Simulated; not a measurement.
**Ca2SnGe2: one candidate structure**

Where does Ca2SnGe2 go from the start given, CaSi2Ni2 type (I4/mmm, No. 139)?

A COD entry behind a cell of this session may itself be a prediction, so a difference from it is no test against experiment.

Program: an electronic-structure code. Level of theory: DFT PBE, scalar-relativistic, plane waves, PAW. These are calculated values, not measurements.

1 further run of the same task is left out (it didn't finish).

## (1) The starting structure

It takes space group I4/mmm (No. 139, tetragonal). Conventional cell: a = 4.657 Å, b = 4.657 Å, c = 11.298 Å, α = 90.00°, β = 90.00°, γ = 90.00°. Ca (site symmetry 4mm) has 4 Ge at 2.70 Å and 1 Ca at 2.91 Å as nearest neighbours. Around Sn (site symmetry 4/mmm) lie 8 Ca at 3.60 Å and 8 Ge at 3.66 Å. Ge (site symmetry -4m2) has 4 Ca at 2.70 Å as nearest neighbours.

As a file:

```cif
data_structure
_symmetry_space_group_name_H-M 'I4/mmm'
_symmetry_Int_Tables_number 139
_cell_length_a 4.6571
_cell_length_b 4.6571
_cell_length_c 11.2977
_cell_angle_alpha 90.000
_cell_angle_beta 90.000
_cell_angle_gamma 90.000
_cell_volume 245.03
loop_
_atom_site_label
_atom_site_type_symbol
_atom_site_symmetry_multiplicity
_atom_site_Wyckoff_symbol
_atom_site_fract_x
_atom_site_fract_y
_atom_site_fract_z
_atom_site_occupancy
Ca1 Ca 4 e 0.00000 0.00000 0.37110 1
Sn1 Sn 2 a 0.00000 0.00000 0.00000 1
Ge1 Ge 4 d 0.50000 0.00000 0.25000 1
```

## (2) A first look at the start

Contents of input.yaml:

```yaml
crystal:
  lattice:
    - [-2.3285699925, 2.3285699925, 5.648840975]
    - [2.3285699925, -2.3285699925, 5.648840975]
    - [2.3285699925, 2.3285699925, -5.648840975]
  atoms:
    - { symbol: Ca, position: [0.3711, 0.3711, 0.0] }
    - { symbol: Ca, position: [0.6289, 0.6289, 0.0] }
    - { symbol: Sn, position: [0.0, 0.0, 0.0] }
    - { symbol: Ge, position: [0.25, 0.75, 0.5] }
    - { symbol: Ge, position: [0.75, 0.25, 0.5] }
basis:
  ecutwfc: 420
kpoints:
  mp_grid: { grid: [6, 6, 6] }
hamiltonian:
  xc: pbe
scf:
  occupations: { method: gaussian, width: 0.1 }
  lower_state_search: "off"
output:
  forces: true
  stress: true
  eigenvalues: true
```

Run with:

```
> dft run input.yaml --threads 1 --pin off --max-ram 2560MiB --backend cpu --events-out ev --progress --plain --runs-dir out
```

The program printed (excerpt; [...] marks lines left out):

```text
Warning: RAYON_NUM_THREADS=1 ignored (pool sized by the plan → 1); use --threads N
[...]
Pseudopotentials: kind: paw
Pseudopotential: Ca, paw, valence charge 10, recommended cutoff 420 eV (normal), Ca.paw
Pseudopotential: Sn, paw, valence charge 14, recommended cutoff 420 eV (normal), Sn.paw
Pseudopotential: Ge, paw, valence charge 14, recommended cutoff 420 eV (normal), Ge.paw
Functional definition: PBE
[...]
Crystal: 5 atoms, lattice volume = 122.517 Å³
Basis set: ecut = 420 eV, 2363 PW (Γ), exchange–correlation on 90×90×90 points (8 copies of the dense FFT grid, shifted against one another)
Bands: 38, of which v1, the nominal top of the filled ones, is band 31 counted from 1 (30 counted from 0)
[...]
SCF converged after 7 iterations
Free energy (F): -18246.854417 eV
[...]
E sigma→0 (E₀):  -18246.847336 eV
Entropy (-TS):   -0.014161 eV (-2.832 meV/atom)
Fermi energy:    9.083237 eV
[...]
--- Forces (eV/Å), atoms counted from 1 ---
  atom   1  Ca     0.00000000     0.00000000     0.75210880
  atom   2  Ca     0.00000000     0.00000000    -0.75210880
  atom   3  Sn     0.00000000     0.00000000    -0.00000000
  atom   4  Ge     0.00000000     0.00000000     0.00000000
  atom   5  Ge     0.00000000     0.00000000     0.00000000
[...]
--- Stress (GPa, compression-positive) ---
        6.324715      -0.000000       0.000000
       -0.000000       6.324715       0.000000
       -0.000000       0.000000       7.404687
  P = ⅓ Tr σ = 6.6847 GPa (66.847 kbar)
--- Band table (eV; the first three rows and the last of 30) ---
[...]
```

Run time: 6.6 s. Hardware: 1 thread of Intel Xeon Platinum 8488C (Sapphire Rapids), shared host; peak memory 0.52 GiB.

Read-out: pressure 6.7 GPa, largest force 0.75 eV/Å, gap on this mesh none (metal). With stress or forces this large, a rough relaxation on a coarse mesh goes ahead of the careful one.

(Continued in part 2 of 3.)
